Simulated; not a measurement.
# C₂H₈FInO: one molecule under many settings, part 2 of 2

Gaussian basis; the settings change from run to run.

## Step 9: wB97/def2-SVP

Set apart from the defaults: charge +1, multiplicity 2, atoms shaken by 0.15 Å, the search for lower states set to off.

File in.yaml:

```yaml
crystal:
  periodic: [false, false, false]
  atoms:
    - {symbol: C, position_ang: [-1.756575, 0.871094, -1.140463]}
    - {symbol: In, position_ang: [0.049907, 0.156411, -0.292047]}
    - {symbol: C, position_ang: [1.093264, -1.740788, -0.381325]}
    - {symbol: O, position_ang: [0.078815, 1.004250, 2.046501]}
    - {symbol: F, position_ang: [1.293952, 1.337516, -0.570867]}
    - {symbol: H, position_ang: [-2.100577, 1.363529, -0.327953]}
    - {symbol: H, position_ang: [-1.581655, 1.604341, -1.683841]}
    - {symbol: H, position_ang: [-2.557820, 0.133271, -1.492193]}
    - {symbol: H, position_ang: [2.251616, -1.386600, 0.225148]}
    - {symbol: H, position_ang: [0.828070, -2.700838, 0.625002]}
    - {symbol: H, position_ang: [1.162800, -2.533381, -1.357229]}
    - {symbol: H, position_ang: [0.692081, 0.292063, 2.330664]}
    - {symbol: H, position_ang: [0.681623, 1.669938, 1.327769]}
basis:
  gaussian: {orbitals: def2-SVP}
total_charge: 1
magnetization: {spin_polarized: true, initial_magnetization: 1}
hamiltonian: {xc: {name: wB97}}
scf: {lower_state_search: off}
output: {forces: true}
```

Run with:

```
> dft run in.yaml --threads 4 --pin off --events-out ev --progress --plain --max-ram 11315MiB
```

What it wrote:

```text
Functional definition: wB97
  name "wB97"
  cite "Chai & Head-Gordon, J. Chem. Phys. 128, 084106 (2008) doi:10.1063/1.2834918"
  cite "Becke, J. Chem. Phys. 107, 8554 (1997) doi:10.1063/1.475007"
  parameter omega = 0.4/bohr
  parameter cx1 = 1.13116
  parameter cx2 = -2.74915
  parameter cx3 = 12.0900
  parameter cx4 = -5.71642
  parameter css1 = -2.55352
  parameter css2 = 11.8926
  parameter css3 = -26.9452
  parameter css4 = 17.0927
  parameter cos1 = 3.99051
  parameter cos2 = -17.0066
  parameter cos3 = 1.07292
  parameter cos4 = 8.88211
  # The coefficients of nought are those of the uniform gas.
  exchange = spin_sum(e_x_unif_sr(omega)*poly(b97_u_x, 1, cx1, cx2, cx3, cx4)) + exact_x_lr(omega)
  correlation = spin_sum(e_c_pw_same_spin*poly(b97_u_same, 1, css1, css2, css3, css4))
      + integral(e_c_pw_opposite_spin*poly(b97_u_opposite, 1, cos1, cos2, cos3, cos4))
these checks for a lower state are left out or cut short: stability, starts, cluster_reference, orbital_swaps, neighbouring_geometries, increment
1387 factors; their error is unknown
434 factors; integrals over basis functions are off by at most 2.8e-5 eV
mean field evaluation 1: about -12111.0163 eV, gradient 5.6e1 eV
mean field evaluation 2: about -12108.8796 eV, gradient 6.6e1 eV
mean field evaluation 4: about -12123.1532 eV, gradient 2.5e0 eV
mean field evaluation 8: about -12123.2198 eV, gradient 3.6e-1 eV
mean field evaluation 16: about -12123.1859 eV, gradient 1.1e-2 eV
mean field evaluation 32: about -12123.1859 eV, gradient 8.3e-6 eV
mean field -12123.18588156 eV, -445.5188637569 hartree, gradient 8.3e-6 eV, S^2 0.786814; 0 other end points of the search recorded, 0 dependent functions left out
the calculation of the forces begins
reference -12123.18586781 eV, -445.5188632514 hartree; 29, 28 occupied and 93, 94 virtual orbitals, 1387 factors
Total energy: -12123.18586781 eV, -445.5188632514 hartree
Atom 0 at    -1.756575     0.871094    -1.140463 Å, force    -4.012432    -8.948617     2.252884 eV/Å
Atom 1 at     0.049907     0.156411    -0.292047 Å, force    -5.526920    -6.233363     1.357112 eV/Å
Atom 2 at     1.093264    -1.740788    -0.381325 Å, force     3.385653    -6.356689     3.659578 eV/Å
Atom 3 at     0.078815     1.004250     2.046501 Å, force     2.417180     1.810546    -4.452661 eV/Å
Atom 4 at     1.293952     1.337516    -0.570867 Å, force     6.332048     6.484061    -0.864313 eV/Å
Atom 5 at    -2.100577     1.363529    -0.327953 Å, force    -1.404741     1.286724     4.106496 eV/Å
Atom 6 at    -1.581655     1.604341    -1.683841 Å, force     2.717552     6.933667    -6.839394 eV/Å
Atom 7 at    -2.557820     0.133271    -1.492193 Å, force     1.469734     0.766655     0.256872 eV/Å
Atom 8 at     2.251616    -1.386600     0.225148 Å, force    -3.468122    -0.526209    -2.636357 eV/Å
Atom 9 at     0.828070    -2.700838     0.625002 Å, force     0.055921     3.391101    -3.264413 eV/Å
Atom 10 at     1.162800    -2.533381    -1.357229 Å, force    -0.175761     2.983279     2.360104 eV/Å
Atom 11 at     0.692081     0.292063     2.330664 Å, force     0.015593     0.738786     0.235595 eV/Å
Atom 12 at     0.681623     1.669938     1.327769 Å, force    -1.805702    -2.329940     3.828497 eV/Å
Dipole moment:    -0.198012    -0.633765     0.146987 e Å
Checks for a lower state left out: stability, starts, cluster_reference, orbital_swaps, neighbouring_geometries, increment
```

Run time: 9.5 s. Hardware: 4 threads of Intel Xeon Platinum 8175M at 2.50GHz, shared host.

Largest force 10.111 eV/Å, ⟨S²⟩ 0.787.

## Step 10: r2SCANh/def2-mTZVPP

This run has atoms shaken by 0.03 Å, D3(BJ) dispersion, the search for lower states set to full.

File in.yaml:

```yaml
crystal:
  periodic: [false, false, false]
  atoms:
    - {symbol: C, position_ang: [-1.895709, 0.783861, -1.014206]}
    - {symbol: In, position_ang: [0.022915, 0.033067, -0.336022]}
    - {symbol: C, position_ang: [1.143202, -1.783071, -0.188250]}
    - {symbol: O, position_ang: [0.199027, 0.901736, 1.793937]}
    - {symbol: F, position_ang: [1.350009, 1.584910, -0.282203]}
    - {symbol: H, position_ang: [-2.358761, 1.229774, -0.113011]}
    - {symbol: H, position_ang: [-1.738355, 1.583609, -1.733312]}
    - {symbol: H, position_ang: [-2.487177, 0.033873, -1.398385]}
    - {symbol: H, position_ang: [2.156695, -1.500662, 0.085706]}
    - {symbol: H, position_ang: [0.765626, -2.412160, 0.592527]}
    - {symbol: H, position_ang: [1.203884, -2.326966, -1.185042]}
    - {symbol: H, position_ang: [0.784421, 0.447102, 2.461843]}
    - {symbol: H, position_ang: [0.824416, 1.454901, 1.407524]}
basis:
  gaussian: {orbitals: def2-mTZVPP}
hamiltonian: {xc: {name: r2SCANh}, dispersion: d3bj}
scf: {lower_state_search: full}
```

Launched as before.

What it wrote:

```text
Warning: the engine holds no damping parameters fitted to this dispersion correction and functional, so the run takes those fitted to r2scanh beside the three-body term, which d3bj leaves out (hamiltonian.dispersion, under Limitations)
Functional definition: r2SCANh
  name "r2SCANh"
  cite "Bursch, Neugebauer, Ehlert & Grimme, J. Chem. Phys. 156, 134105 (2022) doi:10.1063/5.0086040"
  cite "Furness, Kaplan, Ning, Perdew & Sun, J. Phys. Chem. Lett. 11, 8208 (2020) doi:10.1021/acs.jpclett.0c02405"
  cite "Furness, Kaplan, Ning, Perdew & Sun, J. Phys. Chem. Lett. 11, 9248 (2020) doi:10.1021/acs.jpclett.0c03077"
  parent r2scan
  parameter a = 0.1
  parameter k0 = 0.174
  parameter k1 = 0.065
  parameter a1 = 4.9479
  exchange = (1 - a)*r2scan_x(k0 = k0, k1 = k1, a1 = a1) + a*exact_x
  correlation = r2scan_c
1499 factors; their error is unknown
mean field evaluation 1: about -12128.2060 eV, gradient 9.1e1 eV
mean field evaluation 2: about -12112.6097 eV, gradient 1.3e2 eV
mean field evaluation 4: about -12143.9743 eV, gradient 6.3e0 eV
mean field evaluation 8: about -12144.0534 eV, gradient 2.0e-1 eV
mean field evaluation 16: about -12144.0642 eV, gradient 8.4e-5 eV
mean field -12144.06417576 eV, -446.2861269169 hartree, gradient 2.1e-5 eV, S^2 0.000000; 0 other end points of the search recorded, 0 dependent functions left out
reference -12144.06419595 eV, -446.2861276589 hartree; 29, 29 occupied and 133, 133 virtual orbitals, 1499 factors
Total energy: -12144.13474067 eV, -446.2887201293 hartree
```

Run time: 4.9 s. Hardware: 4 threads of Intel Xeon Platinum 8175M at 2.50GHz, shared host.

## Step 11: The runs in one table

| level | charge | multiplicity | geometry | functions | energy (eV) | time |
| --- | --- | --- | --- | --- | --- | --- |
| rPW86-PBE/def2-mTZVPP | 0 | 1 | relaxed | 162 | -12165.710 | 11 s |
| LC-wPBE/STO-3G | 0 | 1 | relaxed | 55 | -161548.845 | 3 s |
| LC-wPBE/STO-3G | 0 | 1 | relaxed | 55 | -161548.845 | 3.8 s |
| RPA/def2-SVPD | 1 | 2 | relaxed | 182 | -12099.304 | 82 s |
| PBE0-DH/def2-SVP | 0 | 1 | relaxed | 122 | -12127.450 | 4.3 s |
| CCSD/def2-SVPD | 0 | 1 | relaxed | 182 | -12099.331 | 44 s |
| RPBE/x2c-TZVPPall | 0 | 1 | relaxed | 296 | -167007.108 | 7.5 s |
| wB97/def2-SVP | 1 | 2 | shaken | 122 | -12123.186 | 9.5 s |
| r2SCANh/def2-mTZVPP | 0 | 1 | shaken | 162 | -12144.135 | 4.9 s |

## Step 12: Summary of results

The summary covers parts 1 to 2.

| quantity | value |
| --- | --- |
| runs | 9 |
| quickest | LC-wPBE/STO-3G, 3 s |
| slowest | RPA/def2-SVPD, 82 s |
| spread of total energies, same state and geometry | 154907.8 eV |
| dipole, same state and geometry | 2.23 to 2.74 D |

**Reading.** Run time spans a factor of 27, from LC-wPBE/STO-3G to RPA/def2-SVPD. The jobs differ in tasks and options as well as level. The totals spread over 154908 eV; they can't be compared across methods or bases. Some of these runs are scalar-relativistic and others not, which shifts the totals of all-electron atoms past neon by several eV an atom and more; core potentials, where a basis has them, take the core out of the total altogether. At the PBE0-D4/def2-TZVP geometry and in the same state, the sound runs without point charges leave forces up to 4.52 eV/Å (LC-wPBE/STO-3G). At that geometry and state the dipole changes by 23 % between the lowest and highest value.
